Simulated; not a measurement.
**C₃H₉In: a spread of methods and bases**

How do the results and run time of C₃H₉In respond when the settings are drawn wide?

The runs use an electronic-structure code, Gaussian basis; the settings change from run to run.

## (1) The molecule

The structure was relaxed beforehand with PBE0-D4 in a triple-zeta def2 set. In takes a core potential in def2 sets; no spin-orbit term is included.

13 atoms, charge 0, spin multiplicity 1.

Atoms are counted from 1 here; the program's logs count them from 0.

Bond lengths: C1–C2 1.523 Å, C1–H5 1.098 Å, C1–H6 1.095 Å, C1–H7 1.094 Å, C2–C3 1.524 Å, C2–In4 2.181 Å, C2–H8 1.094 Å, C3–H9 1.095 Å, C3–H10 1.094 Å, C3–H11 1.098 Å, In4–H12 1.732 Å, In4–H13 1.737 Å. Angles: C2–C1–H5 110.9°, C2–C1–H6 111.7°, C2–C1–H7 112.6°, H5–C1–H6 106.8°, H5–C1–H7 107.0°, H6–C1–H7 107.5°, C1–C2–C3 111.0°, C1–C2–In4 110.8°, C1–C2–H8 109.0°, C3–C2–In4 110.2°, C3–C2–H8 108.8°, In4–C2–H8 107.0°, C2–C3–H9 111.7°, C2–C3–H10 112.7°, C2–C3–H11 110.8°, H9–C3–H10 107.6°, H9–C3–H11 106.7°, H10–C3–H11 107.0° and more.

## (2) wB97X/def2-mTZVPP

This run has charge +1, multiplicity 2, coordinates scaled by 1.12, high accuracy.

Input file in.yaml:

```yaml
crystal:
  periodic: [false, false, false]
  atoms:
    - {symbol: C, position_ang: [0.329391, 0.791704, -1.426497]}
    - {symbol: C, position_ang: [-0.331932, -0.301354, -0.296362]}
    - {symbol: C, position_ang: [-1.360591, 0.502149, 0.803018]}
    - {symbol: In, position_ang: [1.438087, -1.476885, 0.908625]}
    - {symbol: H, position_ang: [-0.559934, 1.402033, -2.017798]}
    - {symbol: H, position_ang: [1.036607, 1.633064, -0.882811]}
    - {symbol: H, position_ang: [1.010016, 0.234242, -2.279323]}
    - {symbol: H, position_ang: [-0.980531, -1.150565, -0.896372]}
    - {symbol: H, position_ang: [-0.751882, 1.329917, 1.472575]}
    - {symbol: H, position_ang: [-1.914250, -0.266719, 1.580113]}
    - {symbol: H, position_ang: [-2.247359, 1.111435, 0.206901]}
    - {symbol: H, position_ang: [1.598745, -3.409819, 0.947580]}
    - {symbol: H, position_ang: [2.733622, -0.399203, 1.880360]}
basis:
  gaussian: {orbitals: def2-mTZVPP}
total_charge: 1
magnetization: {spin_polarized: true, initial_magnetization: 1}
hamiltonian: {xc: {name: wB97X}}
accuracy: high
```

The run is started by

```sh
$ dft run in.yaml --threads 2 --pin off --events-out ev --progress --plain --max-ram 32768MiB --backend cpu
```

The program printed:

```text
Functional definition: wB97X
  name "wB97X"
  cite "Chai & Head-Gordon, J. Chem. Phys. 128, 084106 (2008) doi:10.1063/1.2834918"
  cite "Becke, J. Chem. Phys. 107, 8554 (1997) doi:10.1063/1.475007"
  parameter omega = 0.3/bohr
  parameter cx = 0.157706
  parameter cx1 = 0.726479
  parameter cx2 = 1.04760
  parameter cx3 = -5.70635
  parameter cx4 = 13.2794
  parameter css1 = -4.33879
  parameter css2 = 18.2308
  parameter css3 = -31.7430
  parameter css4 = 17.2901
  parameter cos1 = 2.37031
  parameter cos2 = -11.3995
  parameter cos3 = 6.58405
  parameter cos4 = -3.78132
  # The coefficients of nought are those of the uniform gas.
  exchange = spin_sum(e_x_unif_sr(omega)*poly(b97_u_x, 1 - cx, cx1, cx2, cx3, cx4)) + cx*exact_x_sr(omega)
      + exact_x_lr(omega)
  correlation = spin_sum(e_c_pw_same_spin*poly(b97_u_same, 1, css1, css2, css3, css4))
      + integral(e_c_pw_opposite_spin*poly(b97_u_opposite, 1, cos1, cos2, cos3, cos4))
3261 factors; integrals over basis functions are off by at most 2.0e-8 eV
569 factors; integrals over basis functions are off by at most 1.9e-9 eV
mean field evaluation 1: about -8406.1864 eV, gradient 4.5e1 eV
mean field evaluation 2: about -8383.7698 eV, gradient 7.1e1 eV
mean field evaluation 4: about -8418.7128 eV, gradient 3.6e0 eV
mean field evaluation 8: about -8418.9221 eV, gradient 3.3e-1 eV
mean field evaluation 16: about -8418.9290 eV, gradient 3.0e-2 eV
mean field evaluation 32: about -8420.0574 eV, gradient 1.5e0 eV
mean field -8420.30540107 eV, -309.4405160013 hartree, gradient 2.1e-8 eV, S^2 0.759050; 2 other end points of the search recorded, 0 dependent functions left out
reference -8420.30539546 eV, -309.4405157950 hartree; 24, 23 occupied and 114, 115 virtual orbitals, 3261 factors
Total energy: -8420.30539546 eV, -309.4405157950 hartree
```

Run time: 67 s. Hardware: 2 threads, shared host; peak memory 1.7 GiB.

⟨S²⟩ 0.759.

## (3) CCSD(T)/ANO-RCC-VTZP

Options: a grid of angular degree 23, a point charge of 2.00 e beside it, high accuracy.

Input file in.yaml:

```yaml
crystal:
  periodic: [false, false, false]
  atoms:
    - {symbol: C, position_ang: [0.294099, 0.706879, -1.273658]}
    - {symbol: C, position_ang: [-0.296367, -0.269066, -0.264609]}
    - {symbol: C, position_ang: [-1.214813, 0.448348, 0.716981]}
    - {symbol: In, position_ang: [1.284006, -1.318647, 0.811273]}
    - {symbol: H, position_ang: [-0.499941, 1.251815, -1.801605]}
    - {symbol: H, position_ang: [0.925542, 1.458092, -0.788224]}
    - {symbol: H, position_ang: [0.901800, 0.209145, -2.035109]}
    - {symbol: H, position_ang: [-0.875474, -1.027290, -0.800332]}
    - {symbol: H, position_ang: [-0.671324, 1.187426, 1.314799]}
    - {symbol: H, position_ang: [-1.709152, -0.238142, 1.410816]}
    - {symbol: H, position_ang: [-2.006571, 0.992353, 0.184733]}
    - {symbol: H, position_ang: [1.427451, -3.044481, 0.846054]}
    - {symbol: H, position_ang: [2.440734, -0.356431, 1.678893]}
basis:
  gaussian: {orbitals: ANO-RCC-VTZP, final_grid: {core_spheres: 8, valence_spheres: 7, degree: 23}, point_charges: [{charge: 2.00, position_ang: [7.335, 0.417, -0.091]}]}
hamiltonian: {xc: {name: HF}}
correlation: {method: ccsd_t}
accuracy: high
```

The run is started by

```sh
$ dft run in.yaml --threads 2 --pin off --events-out ev --progress --plain --max-ram 32768MiB --backend cuda --devices 0, --max-vram 18GiB
```

The program printed:

```text
Functional definition: HF
  name "HF"
  cite "Fock, Z. Phys. 61, 126 (1930) doi:10.1007/BF01340294"
  parent pbe
  exchange = exact_x
  correlation = 0
5447 factors; integrals over basis functions are off by at most 5.1e-9 eV
mean field evaluation 1: about -163185.3846 eV, gradient 3.7e1 eV
mean field evaluation 2: about -163185.4911 eV, gradient 3.7e1 eV
mean field evaluation 4: about -163189.3580 eV, gradient 4.5e0 eV
mean field evaluation 8: about -163189.4298 eV, gradient 2.8e-1 eV
mean field evaluation 16: about -163185.3847 eV, gradient 3.7e1 eV
mean field -163189.43022783 eV, -5997.1009471040 hartree, gradient 8.1e-8 eV, S^2 0.000000; 0 other end points of the search recorded, 0 dependent functions left out
21 core orbitals not correlated: weight in the atoms' cores, before any rotation towards them, 1.000 or more for the frozen orbitals, at most 0.000 for the correlated occupied ones
reference -163189.43022783 eV, -5997.1009471040 hartree; 17, 17 occupied and 246, 246 virtual orbitals, 5447 factors
second order -28.48857303 eV of doubles, -0.00000000 eV of singles
cycle   1  -28.08166833 eV  change    4.1e-1 eV  update   1.1e-1
cycle   2  -28.77132767 eV  change   -6.9e-1 eV  update   3.0e-2
cycle   3  -28.86137646 eV  change   -9.0e-2 eV  update   1.5e-2
cycle   4  -28.84290331 eV  change    1.8e-2 eV  update   3.6e-3
cycle   5  -28.84179612 eV  change    1.1e-3 eV  update   1.6e-3
cycle   6  -28.84278853 eV  change   -9.9e-4 eV  update   4.5e-4
cycle   7  -28.84247076 eV  change    3.2e-4 eV  update   1.8e-4
cycle   8  -28.84238865 eV  change    8.2e-5 eV  update   6.7e-5
cycle   9  -28.84244714 eV  change   -5.8e-5 eV  update   2.9e-5
cycle  10  -28.84244252 eV  change    4.6e-6 eV  update   1.3e-5
cycle  11  -28.84243857 eV  change    3.9e-6 eV  update   6.3e-6
cycle  12  -28.84244542 eV  change   -6.9e-6 eV  update   2.8e-6
cycle  13  -28.84244546 eV  change   -4.0e-8 eV  update   1.2e-6
cycle  14  -28.84244618 eV  change   -7.2e-7 eV  update   4.8e-7
cycle  15  -28.84244648 eV  change   -2.9e-7 eV  update   1.9e-7
cycle  16  -28.84244633 eV  change    1.5e-7 eV  update   8.4e-8
cycle  17  -28.84245354 eV  change   -7.2e-6 eV  update   3.7e-7
cycle  18  -28.84245510 eV  change   -1.6e-6 eV  update   1.2e-7
cycle  19  -28.84245532 eV  change   -2.2e-7 eV  update   3.4e-8
cycle  20  -28.84245535 eV  change   -3.3e-8 eV  update   1.2e-8
cycle  21  -28.84245535 eV  change    5.7e-9 eV  update   3.5e-9
cycle  22  -28.84245534 eV  change    1.8e-9 eV  update   1.3e-9
perturbative correction -1.05836026 eV, -0.0388940223 hartree
Total energy: -163219.33104344 eV, -5998.1997818101 hartree
Relativity: scalar
```

It took 84 s on 1 × H100 (card shared with other runs) with 2 threads, shared host; peak host memory 2.6 GiB.

T1 0.012.

## (4) SPW92/def2-TZVPD

Options: charge +1, multiplicity 2, restricted open-shell orbitals, atoms shaken by 0.08 Å.

Input file in.yaml:

```yaml
crystal:
  periodic: [false, false, false]
  atoms:
    - {symbol: C, position_ang: [0.304431, 0.612766, -1.313121]}
    - {symbol: C, position_ang: [-0.294120, -0.242254, -0.162425]}
    - {symbol: C, position_ang: [-1.228263, 0.305412, 0.895019]}
    - {symbol: In, position_ang: [1.225352, -1.276108, 0.795986]}
    - {symbol: H, position_ang: [-0.542677, 1.216184, -1.788857]}
    - {symbol: H, position_ang: [0.913521, 1.201463, -0.749211]}
    - {symbol: H, position_ang: [0.964473, 0.215081, -2.115612]}
    - {symbol: H, position_ang: [-0.859223, -0.956487, -0.954710]}
    - {symbol: H, position_ang: [-0.630634, 1.174683, 1.424868]}
    - {symbol: H, position_ang: [-1.857662, -0.274806, 1.501385]}
    - {symbol: H, position_ang: [-2.195716, 0.959620, 0.228619]}
    - {symbol: H, position_ang: [1.457405, -3.064940, 0.905300]}
    - {symbol: H, position_ang: [2.506621, -0.326699, 1.680795]}
basis:
  gaussian: {orbitals: def2-TZVPD}
total_charge: 1
magnetization: {spin_polarized: false, initial_magnetization: 1}
hamiltonian: {xc: {name: SPW92}}
```

The run is started by

```sh
$ dft run in.yaml --threads 2 --pin off --events-out ev --progress --plain --max-ram 32768MiB --backend cpu
```

The program printed:

```text
Functional definition: SPW92
  name "SPW92"
  cite "Dirac, Proc. Camb. Phil. Soc. 26, 376 (1930) doi:10.1017/S0305004100016108"
  cite "Slater, Phys. Rev. 81, 385 (1951) doi:10.1103/PhysRev.81.385"
  cite "Perdew & Wang, Phys. Rev. B 45, 13244 (1992) doi:10.1103/PhysRevB.45.13244"
  exchange = slater_x
  correlation = pw_c
1412 factors; their error is unknown
mean field evaluation 1: about -8344.5788 eV, gradient 1.2e2 eV
mean field evaluation 2: about -8060.3704 eV, gradient 2.6e2 eV
mean field evaluation 4: about -8376.8899 eV, gradient 3.8e1 eV
mean field evaluation 8: about -8381.1642 eV, gradient 3.9e0 eV
mean field evaluation 16: about -8381.2293 eV, gradient 1.3e0 eV
mean field evaluation 32: about -8381.1939 eV, gradient 3.2e-5 eV
mean field evaluation 64: about -8350.8480 eV, gradient 9.0e1 eV
mean field -8381.19389042 eV, -308.0031944956 hartree, gradient 8.7e-6 eV, S^2 0.750000; 6 other end points of the search recorded, 0 dependent functions left out
reference -8381.19394694 eV, -308.0031965729 hartree; 24, 23 occupied and 224, 225 virtual orbitals, 1412 factors
Total energy: -8381.19394694 eV, -308.0031965729 hartree
```

Wall time 25 s (2 threads, shared host).

## (5) rPW86-PBE/def2-TZVP

Set apart from the defaults: coordinates scaled by 1.05, D4 dispersion, the search for lower states set to full.

Input file in.yaml:

```yaml
crystal:
  periodic: [false, false, false]
  atoms:
    - {symbol: C, position_ang: [0.308804, 0.742223, -1.337341]}
    - {symbol: C, position_ang: [-0.311186, -0.282519, -0.277839]}
    - {symbol: C, position_ang: [-1.275554, 0.470765, 0.752830]}
    - {symbol: In, position_ang: [1.348206, -1.384580, 0.851836]}
    - {symbol: H, position_ang: [-0.524938, 1.314406, -1.891685]}
    - {symbol: H, position_ang: [0.971819, 1.530997, -0.827636]}
    - {symbol: H, position_ang: [0.946890, 0.219602, -2.136865]}
    - {symbol: H, position_ang: [-0.919248, -1.078655, -0.840348]}
    - {symbol: H, position_ang: [-0.704890, 1.246798, 1.380539]}
    - {symbol: H, position_ang: [-1.794609, -0.250049, 1.481356]}
    - {symbol: H, position_ang: [-2.106899, 1.041971, 0.193970]}
    - {symbol: H, position_ang: [1.498824, -3.196705, 0.888356]}
    - {symbol: H, position_ang: [2.562770, -0.374252, 1.762838]}
basis:
  gaussian: {orbitals: def2-TZVP}
hamiltonian: {xc: {name: rPW86-PBE}, dispersion: d4}
scf: {lower_state_search: full}
```

Same command.

The program printed:

```text
Functional definition: rPW86-PBE
  name "rPW86-PBE"
  cite "Murray, Lee & Langreth, J. Chem. Theory Comput. 5, 2754 (2009) doi:10.1021/ct900365q"
  cite "Perdew, Burke & Ernzerhof, Phys. Rev. Lett. 77, 3865 (1996) doi:10.1103/PhysRevLett.77.3865"
  parent pbe
  exchange = rpw86_x
  correlation = pbe_c
1324 factors; their error is unknown
mean field evaluation 1: about -8427.1271 eV, gradient 8.4e1 eV
mean field evaluation 2: about -8310.9623 eV, gradient 1.8e2 eV
mean field evaluation 4: about -8444.2272 eV, gradient 2.0e1 eV
mean field evaluation 8: about -8445.1217 eV, gradient 1.2e-1 eV
mean field evaluation 16: about -8445.0765 eV, gradient 1.9e-3 eV
mean field evaluation 32: about -8408.1802 eV, gradient 5.2e1 eV
mean field -8445.07646177 eV, -310.3508356916 hartree, gradient 3.0e-5 eV, S^2 0.000000; 0 other end points of the search recorded, 0 dependent functions left out
reference -8445.07661622 eV, -310.3508413674 hartree; 24, 24 occupied and 173, 173 virtual orbitals, 1324 factors
Total energy: -8445.35171046 eV, -310.3609508946 hartree
```

Wall time 11 s (2 threads, shared host).

## (6) revPBE0/def2-TZVPD

This run has finite nuclei, high accuracy.

Input file in.yaml:

```yaml
crystal:
  periodic: [false, false, false]
  atoms:
    - {symbol: C, position_ang: [0.294099, 0.706879, -1.273658]}
    - {symbol: C, position_ang: [-0.296367, -0.269066, -0.264609]}
    - {symbol: C, position_ang: [-1.214813, 0.448348, 0.716981]}
    - {symbol: In, position_ang: [1.284006, -1.318647, 0.811273]}
    - {symbol: H, position_ang: [-0.499941, 1.251815, -1.801605]}
    - {symbol: H, position_ang: [0.925542, 1.458092, -0.788224]}
    - {symbol: H, position_ang: [0.901800, 0.209145, -2.035109]}
    - {symbol: H, position_ang: [-0.875474, -1.027290, -0.800332]}
    - {symbol: H, position_ang: [-0.671324, 1.187426, 1.314799]}
    - {symbol: H, position_ang: [-1.709152, -0.238142, 1.410816]}
    - {symbol: H, position_ang: [-2.006571, 0.992353, 0.184733]}
    - {symbol: H, position_ang: [1.427451, -3.044481, 0.846054]}
    - {symbol: H, position_ang: [2.440734, -0.356431, 1.678893]}
basis:
  gaussian: {orbitals: def2-TZVPD, nuclear_model: gaussian}
hamiltonian: {xc: {name: revPBE0}}
accuracy: high
```

Launched as before.

The program printed:

```text
Functional definition: revPBE0
  name "revPBE0"
  cite "Zhang & Yang, Phys. Rev. Lett. 80, 890 (1998) doi:10.1103/PhysRevLett.80.890"
  cite "Adamo & Barone, J. Chem. Phys. 110, 6158 (1999) doi:10.1063/1.478522"
  cite "Perdew, Burke & Ernzerhof, Phys. Rev. Lett. 77, 3865 (1996) doi:10.1103/PhysRevLett.77.3865"
  parameter a = 0.25
  parameter kappa = 1.245
  parameter beta = 0.06672455060314922
  exchange = (1 - a)*pbe_x(kappa = kappa, mu = beta*pi^2/3) + a*exact_x
  correlation = pbe_c(beta = beta)
4386 factors; integrals over basis functions are off by at most 3.6e-9 eV
mean field evaluation 1: about -8420.7020 eV, gradient 6.7e1 eV
mean field evaluation 2: about -8402.0952 eV, gradient 1.0e2 eV
mean field evaluation 4: about -8431.6258 eV, gradient 6.6e0 eV
mean field evaluation 8: about -8431.8104 eV, gradient 2.2e-1 eV
mean field evaluation 16: about -8431.8105 eV, gradient 4.1e-5 eV
mean field -8431.81053196 eV, -309.8633217631 hartree, gradient 5.2e-8 eV, S^2 0.000000; 0 other end points of the search recorded, 0 dependent functions left out
reference -8431.81053781 eV, -309.8633219781 hartree; 24, 24 occupied and 224, 224 virtual orbitals, 4386 factors
Total energy: -8431.81053781 eV, -309.8633219781 hartree
```

Wall time 38 s (2 threads, shared host); peak memory 2 GiB.

## (7) B97/def2-TZVPD

Edit in.yaml of step 6 so:

```diff
@@ -17,4 +17,4 @@
 basis:
-  gaussian: {orbitals: def2-TZVPD, nuclear_model: gaussian}
-hamiltonian: {xc: {name: revPBE0}}
-accuracy: high
+  gaussian: {orbitals: def2-TZVPD}
+hamiltonian: {xc: {name: B97}}
+output: {forces: true}
```

The command is unchanged.

The program printed:

```text
Functional definition: B97
  name "B97"
  cite "Becke, J. Chem. Phys. 107, 8554 (1997) doi:10.1063/1.475007"
  parameter cx = 0.1943
  parameter cx0 = 0.8094
  parameter cx1 = 0.5073
  parameter cx2 = 0.7481
  parameter css0 = 0.1737
  parameter css1 = 2.3487
  parameter css2 = -2.4868
  parameter cos0 = 0.9454
  parameter cos1 = 0.7471
  parameter cos2 = -4.5961
  exchange = spin_sum(e_x_unif_s*poly(b97_u_x, cx0, cx1, cx2)) + cx*exact_x
  correlation = spin_sum(e_c_pw_same_spin*poly(b97_u_same, css0, css1, css2))
      + integral(e_c_pw_opposite_spin*poly(b97_u_opposite, cos0, cos1, cos2))
1487 factors; their error is unknown
mean field evaluation 1: about -8418.9073 eV, gradient 7.2e1 eV
mean field evaluation 2: about -8373.1354 eV, gradient 1.4e2 eV
mean field evaluation 4: about -8431.4298 eV, gradient 1.0e1 eV
mean field evaluation 8: about -8431.6430 eV, gradient 5.3e-1 eV
mean field evaluation 16: about -8431.6434 eV, gradient 4.0e-5 eV
mean field -8431.64338232 eV, -309.8571791270 hartree, gradient 1.5e-5 eV, S^2 0.000000; 0 other end points of the search recorded, 0 dependent functions left out
the calculation of the forces begins
reference -8431.64342592 eV, -309.8571807295 hartree; 24, 24 occupied and 224, 224 virtual orbitals, 1487 factors
Total energy: -8431.64342592 eV, -309.8571807295 hartree
Atom 0 at     0.294099     0.706879    -1.273658 Å, force     0.099530     0.155702    -0.186117 eV/Å
Atom 1 at    -0.296367    -0.269066    -0.264609 Å, force    -0.044977    -0.190402    -0.059976 eV/Å
Atom 2 at    -1.214813     0.448348     0.716981 Å, force    -0.169259     0.109816     0.168178 eV/Å
Atom 3 at     1.284006    -1.318647     0.811273 Å, force     0.105461    -0.095359     0.067623 eV/Å
Atom 4 at    -0.499941     1.251815    -1.801605 Å, force    -0.033411     0.036414    -0.042045 eV/Å
Atom 5 at     0.925542     1.458092    -0.788224 Å, force     0.033901     0.043663     0.008532 eV/Å
Atom 6 at     0.901800     0.209145    -2.035109 Å, force     0.032960    -0.018180    -0.046078 eV/Å
Atom 7 at    -0.875474    -1.027290    -0.800332 Å, force    -0.028099    -0.037391    -0.026605 eV/Å
Atom 8 at    -0.671324     1.187426     1.314799 Å, force     0.012661     0.039735     0.037377 eV/Å
Atom 9 at    -1.709152    -0.238142     1.410816 Å, force    -0.032235    -0.028917     0.040228 eV/Å
Atom 10 at    -2.006571     0.992353     0.184733 Å, force    -0.054186     0.032708    -0.015194 eV/Å
Atom 11 at     1.427451    -3.044481     0.846054 Å, force     0.012246    -0.092581     0.005225 eV/Å
Atom 12 at     2.440734    -0.356431     1.678893 Å, force     0.065409     0.044795     0.048853 eV/Å
Dipole moment:    -0.152501     0.054143    -0.109244 e Å
```

It took 18 s on 2 threads, shared host; peak memory 0.85 GiB.

Largest force 0.263 eV/Å, dipole 0.94 D.

## (8) CAM-B3LYP/def2-TZVPD

This run has charge -1, multiplicity 2, atoms shaken by 0.03 Å, finite nuclei, D3(BJ) with three-body dispersion, high accuracy.

Input file in.yaml:

```yaml
crystal:
  periodic: [false, false, false]
  atoms:
    - {symbol: C, position_ang: [0.317117, 0.738484, -1.316577]}
    - {symbol: C, position_ang: [-0.363765, -0.312434, -0.270205]}
    - {symbol: C, position_ang: [-1.169378, 0.436073, 0.769181]}
    - {symbol: In, position_ang: [1.240823, -1.288256, 0.831358]}
    - {symbol: H, position_ang: [-0.502020, 1.206176, -1.776447]}
    - {symbol: H, position_ang: [0.861786, 1.470512, -0.795992]}
    - {symbol: H, position_ang: [0.913770, 0.263192, -2.045790]}
    - {symbol: H, position_ang: [-0.853125, -1.060771, -0.797170]}
    - {symbol: H, position_ang: [-0.629906, 1.198641, 1.325040]}
    - {symbol: H, position_ang: [-1.734948, -0.259392, 1.439945]}
    - {symbol: H, position_ang: [-2.044988, 0.940706, 0.200741]}
    - {symbol: H, position_ang: [1.453090, -3.049250, 0.886785]}
    - {symbol: H, position_ang: [2.417250, -0.326148, 1.640911]}
basis:
  gaussian: {orbitals: def2-TZVPD, nuclear_model: gaussian}
total_charge: -1
magnetization: {spin_polarized: true, initial_magnetization: 1}
hamiltonian: {xc: {name: CAM-B3LYP}, dispersion: d3bjatm}
accuracy: high
```

Launched as before.

The program printed:

```text
Functional definition: CAM-B3LYP
  name "CAM-B3LYP"
  cite "Yanai, Tew & Handy, Chem. Phys. Lett. 393, 51 (2004) doi:10.1016/j.cplett.2004.06.011"
  cite "Iikura, Tsuneda, Yanai & Hirao, J. Chem. Phys. 115, 3540 (2001) doi:10.1063/1.1383587"
  cite "Becke, Phys. Rev. A 38, 3098 (1988) doi:10.1103/PhysRevA.38.3098"
  cite "Lee, Yang & Parr, Phys. Rev. B 37, 785 (1988) doi:10.1103/PhysRevB.37.785"
  cite "Vosko, Wilk & Nusair, Can. J. Phys. 58, 1200 (1980) doi:10.1139/p80-159"
  parameter alpha = 0.19
  parameter beta = 0.46
  parameter omega = 0.33/bohr
  parameter ac = 0.81
  # Exact exchange under (alpha + beta erf(omega r))/r, Becke's under what is left of 1/r.
  exchange = (1 - alpha - beta)*b88_x + beta*b88_x_sr(omega) + alpha*exact_x + beta*exact_x_lr(omega)
  correlation = (1 - ac)*vwn5_c + ac*lyp_c
4393 factors; integrals over basis functions are off by at most 3.5e-9 eV
847 factors; integrals over basis functions are off by at most 2.0e-9 eV
mean field evaluation 1: about -8426.0332 eV, gradient 2.5e1 eV
mean field evaluation 2: about -8426.8616 eV, gradient 2.1e1 eV
mean field evaluation 4: about -8428.9297 eV, gradient 1.3e0 eV
mean field evaluation 8: about -8429.0162 eV, gradient 6.2e-2 eV
mean field evaluation 16: about -8429.0165 eV, gradient 1.4e-3 eV
mean field evaluation 32: about -8429.0165 eV, gradient 1.6e-6 eV
mean field -8429.01648568 eV, -309.7606424562 hartree, gradient 7.2e-8 eV, S^2 0.753401; 2 other end points of the search recorded, 0 dependent functions left out
reference -8429.01650690 eV, -309.7606432359 hartree; 25, 24 occupied and 223, 224 virtual orbitals, 4393 factors
Total energy: -8429.23249790 eV, -309.7685807588 hartree
```

Run time: 78 s. Hardware: 2 threads, shared host; peak memory 2.8 GiB.

⟨S²⟩ 0.753.

[end of part 1 of 2]

Hardware for the timed runs behind this: 2 threads (processor not recorded), plus one NVIDIA H100 GPU for one of the runs. Some GPUs were shared with other jobs. The program was a development build.
